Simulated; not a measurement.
**LaMg3: from the listed structure to its properties**

This session takes LaMg3 and sets out to find the equilibrium cell and compute bands, density of states and charges.

Program: an electronic-structure code. Level of theory: DFT r2SCAN, scalar-relativistic, plane waves, PAW. These are calculated values, not measurements.

**Measured values to compare with.**

From “Magnetic properties of the heavy fermion antiferromagnet CeMg3”, 2010, arxiv:1011.5414, for a bulk crystal of LaMg3: lattice constant a 7.468 Å.

The results are compared with them further down.

### 1 The starting structure

Symmetry: Fm-3m, No. 225, cubic system. Conventional cell: a = 7.493 Å, b = 7.493 Å, c = 7.493 Å, α = 90.00°, β = 90.00°, γ = 90.00°. Around La (site symmetry m-3m) lie 8 Mg at 3.24 Å. Mg (site symmetry m-3m) is surrounded by 8 Mg at 3.24 Å. Mg (site symmetry -43m) is surrounded by 4 La at 3.24 Å and 4 Mg at 3.24 Å.

As a file:

```xyz
4
Lattice="0.0000 3.7465 3.7465 3.7465 0.0000 3.7465 3.7465 3.7465 0.0000" Properties=species:S:1:pos:R:3 pbc="T T T"
La    0.0000    0.0000    0.0000
Mg    3.7465    3.7465    3.7465
Mg    1.8733    1.8733    1.8733
Mg    5.6197    5.6197    5.6197
```

Source of the structure: the Crystallography Open Database.

### 2 A first look at the start

input.yaml

```yaml
crystal:
  lattice:
    - [0.0, 3.7465, 3.7465]
    - [3.7465, 0.0, 3.7465]
    - [3.7465, 3.7465, 0.0]
  atoms:
    - { symbol: La, position: [0.0, 0.0, 0.0] }
    - { symbol: Mg, position: [0.5, 0.5, 0.5] }
    - { symbol: Mg, position: [0.25, 0.25, 0.25] }
    - { symbol: Mg, position: [0.75, 0.75, 0.75] }
basis:
  ecutwfc: 500
kpoints:
  mp_grid: { grid: [4, 4, 4] }
hamiltonian:
  xc: r2scan
scf:
  occupations: { method: gaussian, width: 0.1 }
output:
  forces: true
  stress: true
  eigenvalues: true
```

Started as:

```console
$ dft run input.yaml --threads 2 --pin off --max-ram 5120MiB --backend cpu --events-out ev --progress --plain --runs-dir out
```

Standard output:

```text
Warning: RAYON_NUM_THREADS=2 ignored (pool sized by the plan → 2); use --threads N
Engine: dft, x86_64-unknown-linux-gnu
Pseudopotentials: kind: paw
Pseudopotential: La, paw, valence charge 11, recommended cutoff 500 eV (meta_gga), La.paw
Pseudopotential: Mg, paw, valence charge 10, recommended cutoff 500 eV (meta_gga), Mg.paw
Functional definition: r2SCAN
  parameter k0 = 0.174
  parameter k1 = 0.065
  parameter a1 = 4.9479
  exchange = r2scan_x(k0 = k0, k1 = k1, a1 = a1)
  correlation = r2scan_c
Crystal: 4 atoms, lattice volume = 105.174 Å³
Basis set: ecut = 500 eV, 2685 PW (Γ), exchange–correlation on 160×160×160 points (64 copies of the dense FFT grid, shifted against one another)
Bands: 25, of which v1, the nominal top of the filled ones, is band 21 counted from 1 (20 counted from 0)
Symmetry: 48 space group operations
Space group: Fm-3m (ITA 225), of the structure as read, at distance tolerance 4.7e-5 Å
k-points: 8 of 64
Non-local potential: La, projectors of the file, l = 0: 3, l = 1: 2, l = 2: 2, l = 3: 3
Non-local potential: Mg, projectors of the file, l = 0: 3, l = 1: 2, l = 2: 1
PAW form: soft (Blöchl's): semilocal exchange-correlation on the pseudo side does not see the compensation charge
PAW frozen core: La, regenerated for the run's functional (the file was generated under x = pbe(κ = 0.804, μ = 0.2195149727645171), c = pbe(β = 0.06672455060314922))
PAW frozen core: Mg, regenerated for the run's functional (the file was generated under x = pbe(κ = 0.804, μ = 0.2195149727645171), c = pbe(β = 0.06672455060314922))
PAW one-centre angular grid: La, 974 points (default); XC on 160 Gauss nodes
PAW one-centre angular grid: Mg, 302 points (default); XC on 224 Gauss nodes
Initial density: superposition of atomic densities (neutral atoms: chi_scale 0, normalization atom), corrected by the library's trained network
Initial wavefunctions: pseudopotential atomic-orbital guess
Functional: x = r2scan, c = r2scan; τ floored in thin density (d = 2e-4 eV/Å³)
SCF iter   1: F=—  HF=-12044.446326 eV  |F-HF|=—  |Δ(HF+E_count)|=         —  Δρ=7.74e-3  dr2=7.33e-2  dr2_τ=3.01e-3  ethr=1.77e-3  ⟨swp⟩=5.5  Hψ=783  notcnv=0
preconditioner: auto → none  [insulator: Δε(μ)=0.442 eV  Ē_g=3.804 eV  σ=0.100 eV  W_gap=0.96  n_scr=14 (ndim 8)  ℏωp=10.9 eV  f_vac=0.000  D(μ)=0.96/eV (n_scr^D=0)  ε∞_Penn≈9.2]
SCF iter   2: F=—  HF=-12044.509663 eV  |F-HF|=—  |Δ(HF+E_count)|=   6.33e-2  Δρ=2.44e-3  dr2=6.20e-3  dr2_τ=9.77e-4  ethr=1.79e-4  ⟨swp⟩=4.4  Hψ=544  notcnv=0  defer=4
SCF iter   3: F=—  HF=-12044.509872 eV  |F-HF|=—  |Δ(HF+E_count)|=   2.09e-4  Δρ=1.18e-3  dr2=1.03e-3  dr2_τ=3.45e-5  ethr=1.51e-5  ⟨swp⟩=2.1  Hψ=296  notcnv=0  defer=4
SCF iter   4: F=—  HF=-12044.510494 eV  |F-HF|=—  |Δ(HF+E_count)|=   6.22e-4  Δρ=5.61e-4  dr2=1.62e-4  dr2_τ=6.52e-6  ethr=2.52e-6  ⟨swp⟩=2.0  Hψ=249  notcnv=0  defer=4
SCF iter   5: F=—  HF=-12044.510574 eV  |F-HF|=—  |Δ(HF+E_count)|=   8.06e-5  Δρ=1.12e-4  dr2=5.73e-6  dr2_τ=3.92e-7  ethr=3.95e-7  ⟨swp⟩=2.0  Hψ=359  notcnv=0  defer=4
SCF iter   6: F=—  HF=-12044.510576 eV  |F-HF|=—  |Δ(HF+E_count)|=   1.77e-6  Δρ=1.54e-5  dr2=1.77e-7  dr2_τ=1.14e-8  ethr=1.40e-8  ⟨swp⟩=2.0  Hψ=363  notcnv=0  defer=4
SCF iter   7: F=-12044.510576 eV  HF=-12044.510576 eV  |F-HF|=1.48e-9  |Δ(HF+E_count)|=   8.95e-8  Δρ=1.79e-6  dr2=3.73e-9  dr2_τ=6.24e-11  ethr=2.44e-10  ⟨swp⟩=8.8  Hψ=925  notcnv=0
SCF 1 converged in 7 iterations: F = -12044.510576 eV  dr2 = 3.73e-9
SCF converged after 7 iterations
Free energy (F): -12044.510576 eV
Harris-Foulkes:  -12044.510576 eV  (|F-HF|=1.48e-9)
Internal energy: -12044.505812 eV  (E = F + TS)
E sigma→0 (E₀):  -12044.508194 eV
Entropy (-TS):   -0.004764 eV (-1.191 meV/atom)
Fermi energy:    7.302661 eV
--- Per-component energies (eV) ---
  E_band       = -1144.413757
  E_kinetic    = 415.075804
  E_local      = -5234.373768  (includes V_loc(G=0)·N_el)
  E_nonlocal   = 380.661609
  E_hartree    = 1872.553772
  E_xc         = -211.264280
  E_vxc        = -275.200720  (∫ρ·V_xc dr)
  E_paw        = -6325.396234  (= ΣΔE_a)
  E_vpaw       = -191.342325  (= ΣTr[D̂ρ^β])
  E_aug_tail   = -0.000005  (compensation charges beyond the density's cutoff)
  E_vtau       = 15.658059  (kinetic-family band-sum trace: ∫τ·v_τ [+ j·A + Jᵃ·Aᵃ] dr)
  E_ewald      = -2941.752598
  E_core_change = -0.010112  (= ΣΔE_core)
  E_smearing   = -0.004764  (= −TS)
  E_closure    = 0.000000  (closes the sum)
  Σ components = -12044.510576   (vs F -12044.510576, Δ=0.00e0)
--- Forces (eV/Å), atoms counted from 1 ---
  atom   1  La    -0.00000000    -0.00000000     0.00000000
  atom   2  Mg     0.00000000     0.00000000    -0.00000000
  atom   3  Mg     0.00000000     0.00000000     0.00000000
  atom   4  Mg    -0.00000000     0.00000000    -0.00000000
  max |Σ_I F_I| component: 3.47e-18 eV/Å
--- Stress (GPa, compression-positive) ---
        0.366818       0.000000       0.000000
       -0.000000       0.366818       0.000000
        0.000000      -0.000000       0.366818
  P = ⅓ Tr σ = 0.3668 GPa (3.668 kbar)
--- Band table (eV; the first three rows and the last of 8) ---
  k-point 0: bands = ["-71.1538", "-71.1535", "-71.0881", "-36.2550", "-36.2550", "-36.2550", "-36.2532", "-36.2532", "-36.2532", "-36.1829", "-36.1829", "-36.1829", "-26.6169", "-9.9336", "-9.9336", "-9.9336", "1.3950", "6.5822", "6.5822", "6.5822", "8.3048", "8.3048", "8.6423", "8.8194", "8.8194"]
  k-point 1: bands = ["-71.1537", "-71.1535", "-71.0881", "-36.2550", "-36.2549", "-36.2549", "-36.2535", "-36.2535", "-36.2532", "-36.1830", "-36.1829", "-36.1829", "-26.6153", "-9.9741", "-9.9390", "-9.9390", "2.0343", "5.4266", "6.6434", "6.6434", "7.8323", "7.8323", "8.3827", "9.2651", "9.4458"]
  k-point 2: bands = ["-71.1536", "-71.1536", "-71.0881", "-36.2545", "-36.2545", "-36.2544", "-36.2539", "-36.2539", "-36.2539", "-36.1831", "-36.1828", "-36.1828", "-26.6137", "-10.0137", "-9.9443", "-9.9443", "3.4915", "3.7613", "6.4136", "6.4136", "8.3675", "8.8837", "8.8837", "8.9752", "9.0979"]
  k-point 7: bands = ["-71.1536", "-71.1536", "-71.0881", "-36.2563", "-36.2554", "-36.2543", "-36.2543", "-36.2524", "-36.2524", "-36.1830", "-36.1830", "-36.1826", "-26.6127", "-9.9857", "-9.9857", "-9.9624", "4.2244", "4.7619", "4.7619", "5.7012", "8.2068", "8.2068", "9.1179", "9.2742", "9.4503"]
```

Wall time 5.3 s (2 threads of Intel Xeon at 2.50GHz (Skylake/Cascade Lake), shared host); peak memory 0.64 GiB.

Read-out: pressure 0.4 GPa, largest force 0.00 eV/Å, gap on this mesh none (metal). The gap decides the next run's mesh: 10×10×10 points.

### 3 Full relaxation

Changes to input.yaml since step 2:

```diff
@@ -13,3 +13,3 @@
 kpoints:
-  mp_grid: { grid: [4, 4, 4] }
+  mp_grid: { grid: [10, 10, 10] }
 hamiltonian:
@@ -22 +22,6 @@
   eigenvalues: true
+relax:
+  adjacent_minimum: "off"
+  f_tol: 0.005
+  max_steps: 80
+  cell: { stress_tol: 0.05 }
```

Started as:

```console
$ dft run input.yaml --threads 2 --pin off --max-ram 5120MiB --backend cpu --events-out ev --progress --plain --runs-dir out
```

Standard output:

```text
Warning: RAYON_NUM_THREADS=2 ignored (pool sized by the plan → 2); use --threads N
[... 10 set-up lines as earlier in the session ...]
Crystal: 4 atoms, lattice volume = 105.174 Å³
Basis set: ecut = 500 eV, 2685 PW (Γ), exchange–correlation on 160×160×160 points (64 copies of the dense FFT grid, shifted against one another)
Bands: 25, of which v1, the nominal top of the filled ones, is band 21 counted from 1 (20 counted from 0)
[... 2 set-up lines as earlier in the session ...]
k-points: 47 of 1000
[... 10 set-up lines as earlier in the session ...]
SCF iter   1: F=—  HF=-12044.442829 eV  |F-HF|=—  |Δ(HF+E_count)|=         —  Δρ=7.70e-3  dr2=6.29e-2  dr2_τ=3.21e-3  ethr=1.77e-3  ⟨swp⟩=5.3  Hψ=4637  notcnv=0
preconditioner: auto → Kerker (q_TF=auto, 2.332 Å⁻¹)  [metal: Δε(μ)=0.073 eV  Ē_g=3.815 eV  σ=0.100 eV  W_gap=0.38  n_scr=14 (ndim 8)  ℏωp=10.9 eV  f_vac=0.000  D(μ)=1.98/eV (n_scr^D=14)]
SCF iter   2: F=—  HF=-12044.513636 eV  |F-HF|=—  |Δ(HF+E_count)|=   7.08e-2  Δρ=3.72e-3  dr2=2.36e-2  dr2_τ=3.59e-4  ethr=1.54e-4  ⟨swp⟩=3.7  Hψ=2772  notcnv=0  defer=7
SCF iter   3: F=—  HF=-12044.510194 eV  |F-HF|=—  |Δ(HF+E_count)|=   3.44e-3  Δρ=8.88e-4  dr2=1.91e-3  dr2_τ=5.95e-5  ethr=5.76e-5  ⟨swp⟩=3.3  Hψ=1856  notcnv=0  defer=7
SCF iter   4: F=—  HF=-12044.510117 eV  |F-HF|=—  |Δ(HF+E_count)|=   7.63e-5  Δρ=2.61e-4  dr2=1.67e-4  dr2_τ=2.71e-6  ethr=4.66e-6  ⟨swp⟩=2.3  Hψ=1597  notcnv=0  defer=7
SCF iter   5: F=—  HF=-12044.510133 eV  |F-HF|=—  |Δ(HF+E_count)|=   1.58e-5  Δρ=7.71e-5  dr2=1.30e-5  dr2_τ=7.07e-8  ethr=4.08e-7  ⟨swp⟩=2.0  Hψ=1600  notcnv=0  defer=7
SCF iter   6: F=—  HF=-12044.510135 eV  |F-HF|=—  |Δ(HF+E_count)|=   1.95e-6  Δρ=2.12e-5  dr2=5.82e-7  dr2_τ=4.57e-9  ethr=3.18e-8  ⟨swp⟩=2.0  Hψ=1549  notcnv=0  defer=7
SCF iter   7: F=-12044.510135 eV  HF=-12044.510135 eV  |F-HF|=1.15e-8  |Δ(HF+E_count)|=   2.12e-7  Δρ=4.75e-6  dr2=3.74e-8  dr2_τ=3.69e-10  ethr=2.44e-10  ⟨swp⟩=9.0  Hψ=5821  notcnv=0
SCF 1 converged in 7 iterations: F = -12044.510135 eV  dr2 = 3.74e-8
relax step   1: F+E_penalty+E_count = -12044.51013520 eV  Δ(F+E_penalty+E_count) = +0.000e0 eV  max|allowed force component| = 5.782e-18 eV/Å  Δτ_max = 0.0000 Å  P = +0.111 GPa  Ω = 105.174 Å³  (7 SCF iters, dr2 threshold 1.00e-7 eV, accepted)
Crystal: 4 atoms, lattice volume = 105.465 Å³
Initial density: handed on by an earlier stage of this run
Initial wavefunctions: those handed on with the density
iter 1 solved again at ethr=2.98e-8 eV; its pass at ethr=3.10e-3 eV (dr2=1.22e-5 eV) is discarded
SCF iter   1: F=—  HF=-12044.510029 eV  |F-HF|=—  |Δ(HF+E_count)|=         —  Δρ=8.51e-5  dr2=1.01e-5  dr2_τ=2.61e-5  ethr=2.98e-8  ⟨swp⟩=3.1  Hψ=7242  notcnv=0
preconditioner: auto → Kerker (q_TF=auto, 2.331 Å⁻¹)  [metal: Δε(μ)=0.061 eV  Ē_g=3.634 eV  σ=0.100 eV  W_gap=0.32  n_scr=14 (ndim 8)  ℏωp=10.8 eV  f_vac=0.000  D(μ)=1.95/eV (n_scr^D=14)]
SCF iter   2: F=—  HF=-12044.510189 eV  |F-HF|=—  |Δ(HF+E_count)|=   1.60e-4  Δρ=3.69e-5  dr2=1.90e-6  dr2_τ=9.72e-8  ethr=2.47e-8  ⟨swp⟩=2.1  Hψ=2150  notcnv=0
SCF iter   3: F=—  HF=-12044.510189 eV  |F-HF|=—  |Δ(HF+E_count)|=   2.80e-8  Δρ=1.71e-5  dr2=5.03e-7  dr2_τ=3.05e-9  ethr=4.62e-9  ⟨swp⟩=2.0  Hψ=1381  notcnv=0
SCF iter   4: F=-12044.510189 eV  HF=-12044.510189 eV  |F-HF|=2.15e-9  |Δ(HF+E_count)|=   3.61e-8  Δρ=3.86e-6  dr2=2.43e-8  dr2_τ=4.13e-10  ethr=7.51e-11  ⟨swp⟩=4.4  Hψ=5284  notcnv=0
SCF 2 converged in 4 iterations: F = -12044.510189 eV  dr2 = 2.43e-8
relax step   2: F+E_penalty+E_count = -12044.51018890 eV  Δ(F+E_penalty+E_count) = -5.370e-5 eV  max|allowed force component| = 1.677e-17 eV/Å  Δτ_max = 0.0000 Å  P = +0.004 GPa  Ω = 105.465 Å³  energy of the carried Pulay correction = -5.094e-5 eV  (4 SCF iters, dr2 threshold 3.08e-8 eV, accepted)
Initial wavefunctions: pseudopotential atomic-orbital guess (no wavefunctions were taken with the density)
iter 1 solved again at ethr=3.68e-8 eV; its pass at ethr=3.10e-3 eV (dr2=1.51e-5 eV) is discarded
SCF iter   1: F=—  HF=-12044.510240 eV  |F-HF|=—  |Δ(HF+E_count)|=         —  Δρ=4.48e-6  dr2=2.03e-8  dr2_τ=4.61e-9  ethr=3.68e-8  ⟨swp⟩=4.1  Hψ=8346  notcnv=0
preconditioner: auto → Kerker (q_TF=auto, 2.331 Å⁻¹)  [metal: Δε(μ)=0.061 eV  Ē_g=3.635 eV  σ=0.100 eV  W_gap=0.32  n_scr=14 (ndim 8)  ℏωp=10.8 eV  f_vac=0.000  D(μ)=1.96/eV (n_scr^D=14)]
SCF iter   2: F=—  HF=-12044.510240 eV  |F-HF|=—  |Δ(HF+E_count)|=   2.96e-7  Δρ=2.94e-6  dr2=1.46e-8  dr2_τ=3.34e-10  ethr=4.96e-11  ⟨swp⟩=2.6  Hψ=2171  notcnv=0
SCF iter   3: F=—  HF=-12044.510240 eV  |F-HF|=—  |Δ(HF+E_count)|=   2.44e-9  Δρ=7.15e-7  dr2=4.70e-10  dr2_τ=1.26e-10  ethr=3.56e-11  ⟨swp⟩=2.0  Hψ=1531  notcnv=0
SCF iter   4: F=—  HF=-12044.510240 eV  |F-HF|=—  |Δ(HF+E_count)|=  1.98e-10  Δρ=3.80e-7  dr2=8.57e-11  dr2_τ=1.02e-11  ethr=1.15e-12  ⟨swp⟩=2.0  Hψ=1972  notcnv=0
SCF iter   5: F=-12044.510240 eV  HF=-12044.510240 eV  |F-HF|=7.28e-12  |Δ(HF+E_count)|=  7.28e-11  Δρ=6.72e-8  dr2=4.56e-12  dr2_τ=1.85e-13  ethr=1.00e-12  ⟨swp⟩=5.1  Hψ=4065  notcnv=0
SCF 3 converged in 5 iterations: F = -12044.510240 eV  dr2 = 4.56e-12
relax step   3: F+E_penalty+E_count = -12044.51024010 eV  Δ(F+E_penalty+E_count) = -5.120e-5 eV  max|allowed force component| = 2.197e-17 eV/Å  Δτ_max = 0.0000 Å  P = +0.004 GPa  Ω = 105.465 Å³  stress off target by 4.07e-3 GPa  SCF on the basis re-selected at this cell (its energy is not comparable with the rows above)  (5 SCF iters)
basis re-selected at this cell: Δ(F+E_penalty+E_count) = -5.120e-5 eV, ΔP = -0.000 GPa vs the last step (what re-selecting the basis moved, of the pressure what is left beyond the Pulay correction that the steps carried, after the strain that the cell walked since its last selection, with what the two solves' SCF thresholds leave and, on support functions, any second-order correction that the steps lacked; it is no measure of the basis error at this ecutwfc). This SCF's stress stands 4.07e-3 GPa from its target on what of the cell is left free (relax.cell.stress_tol is 5.00e-2 GPa) and its largest allowed force component is 2.20e-17 eV/Å (relax.f_tol is 5.00e-3 eV/Å): within both
SCF converged after 5 iterations
Free energy (F): -12044.510240 eV
Harris-Foulkes:  -12044.510240 eV  (|F-HF|=7.28e-12)
Internal energy: -12044.500456 eV  (E = F + TS)
E sigma→0 (E₀):  -12044.505348 eV
Entropy (-TS):   -0.009784 eV (-2.446 meV/atom)
Fermi energy:    7.451218 eV
--- Per-component energies (eV) ---
  E_band       = -1145.730566
  E_kinetic    = 415.132864
  E_local      = -5238.460971  (includes V_loc(G=0)·N_el)
  E_nonlocal   = 380.507352
  E_hartree    = 1873.974714
  E_xc         = -211.253906
  E_vxc        = -275.199544  (∫ρ·V_xc dr)
  E_paw        = -6325.352468  (= ΣΔE_a)
  E_vpaw       = -191.327856  (= ΣTr[D̂ρ^β])
  E_aug_tail   = -0.000005  (compensation charges beyond the density's cutoff)
  E_vtau       = 15.668250  (kinetic-family band-sum trace: ∫τ·v_τ [+ j·A + Jᵃ·Aᵃ] dr)
  E_ewald      = -2939.037924
  E_core_change = -0.010112  (= ΣΔE_core)
  E_smearing   = -0.009784  (= −TS)
  E_closure    = -0.000000  (closes the sum)
  Σ components = -12044.510240   (vs F -12044.510240, Δ=0.00e0)
--- Forces (eV/Å), atoms counted from 1 ---
  atom   1  La    -0.00000000     0.00000000     0.00000000
  atom   2  Mg     0.00000000    -0.00000000     0.00000000
  atom   3  Mg    -0.00000000    -0.00000000     0.00000000
  atom   4  Mg     0.00000000     0.00000000    -0.00000000
  max |Σ_I F_I| component: 4.63e-18 eV/Å
--- Stress (GPa, compression-positive) ---
        0.004068      -0.000000      -0.000000
       -0.000000       0.004068      -0.000000
       -0.000000      -0.000000       0.004068
  P = ⅓ Tr σ = 0.0041 GPa (0.041 kbar)
--- Band table (eV; the first three rows and the last of 47) ---
  k-point 0: bands = ["-71.2028", "-71.2025", "-71.1276", "-36.3040", "-36.3040", "-36.3040", "-36.3022", "-36.3022", "-36.3022", "-36.2226", "-36.2226", "-36.2226", "-26.6187", "-9.9373", "-9.9373", "-9.9373", "1.3756", "6.5657", "6.5657", "6.5657", "8.2906", "8.2906", "8.6211", "8.8001", "8.8001"]
  k-point 1: bands = ["-71.2028", "-71.2025", "-71.1276", "-36.3041", "-36.3040", "-36.3040", "-36.3022", "-36.3022", "-36.3021", "-36.2226", "-36.2225", "-36.2225", "-26.6184", "-9.9451", "-9.9384", "-9.9384", "1.4818", "6.3056", "6.6044", "6.6044", "8.0099", "8.0099", "8.6649", "8.8462", "9.0856"]
  k-point 2: bands = ["-71.2028", "-71.2026", "-71.1276", "-36.3041", "-36.3039", "-36.3039", "-36.3023", "-36.3023", "-36.3022", "-36.2226", "-36.2225", "-36.2225", "-26.6176", "-9.9652", "-9.9410", "-9.9410", "1.7907", "5.7352", "6.6491", "6.6491", "7.7862", "7.7862", "8.4604", "9.1379", "9.3603"]
  k-point 46: bands = ["-71.2027", "-71.2026", "-71.1276", "-36.3052", "-36.3044", "-36.3038", "-36.3027", "-36.3015", "-36.3014", "-36.2227", "-36.2225", "-36.2223", "-26.6145", "-9.9965", "-9.9816", "-9.9659", "4.1416", "4.6742", "4.8153", "5.7982", "7.8655", "8.4936", "9.0852", "9.2583", "9.4384"]
--- Relaxed structure (2 steps of the walk, 2 accepted, 1 SCFs on fresh bases) ---
  F+E_penalty+E_count = -12044.51024010 eV   max|allowed force component| = 2.197e-17 eV/Å   (the final SCF, on the basis selected at the relaxed cell)
  cell:  # Å, volume = 105.4654 Å³
    - [0.0, 3.7499604949630934, 3.7499604949630934]
    - [3.7499604949630934, -4.7769112808396154e-36, 3.7499604949630934]
    - [3.7499604949630934, 3.7499604949630934, 1.4330733842518844e-35]
  atoms:
    - { symbol: La, position: [-2.657321096640659e-35, 2.402967943813593e-35, 2.0080512065294647e-35] }
    - { symbol: Mg, position: [0.5, 0.5, 0.5] }
    - { symbol: Mg, position: [0.25, 0.25, 0.25] }
    - { symbol: Mg, position: [0.7499999999999999, 0.7499999999999999, 0.7499999999999999] }
```

It took 39 s on 2 threads of Intel Xeon at 2.50GHz (Skylake/Cascade Lake), shared host; peak memory 0.77 GiB.

The steps of the relaxation:

```csv
step,E - E(step 1) (eV/cell),largest force component (eV/Å),pressure (GPa),volume (Å³)
1,0.0000,0.0000,0.11,105.17
2,-0.0001,0.0000,0.00,105.47
3,-0.0001,0.0000,0.00,105.47
```

Step 1 is the start. Step 3 repeats the geometry before it on a plane-wave basis chosen anew for that cell, so its energy need not be comparable with the rows above.

Lengths and angles in the start's conventional setting:

|  | before | after | change |
| --- | --- | --- | --- |
| a (Å) | 7.493 | 7.500 | +0.1 % |
| b (Å) | 7.493 | 7.500 | +0.1 % |
| c (Å) | 7.493 | 7.500 | +0.1 % |
| volume (Å³/atom) | 26.29 | 26.37 | +0.3 % |
| shortest distance (Å) | 3.245 | 3.248 | +0.1 % |
| space group (0.01 Å) | Fm-3m | Fm-3m | same |

Forces and stress were held to the start's 48 operations: a distortion of lower symmetry was not tested.

(Part 1 of 2 ends here.)
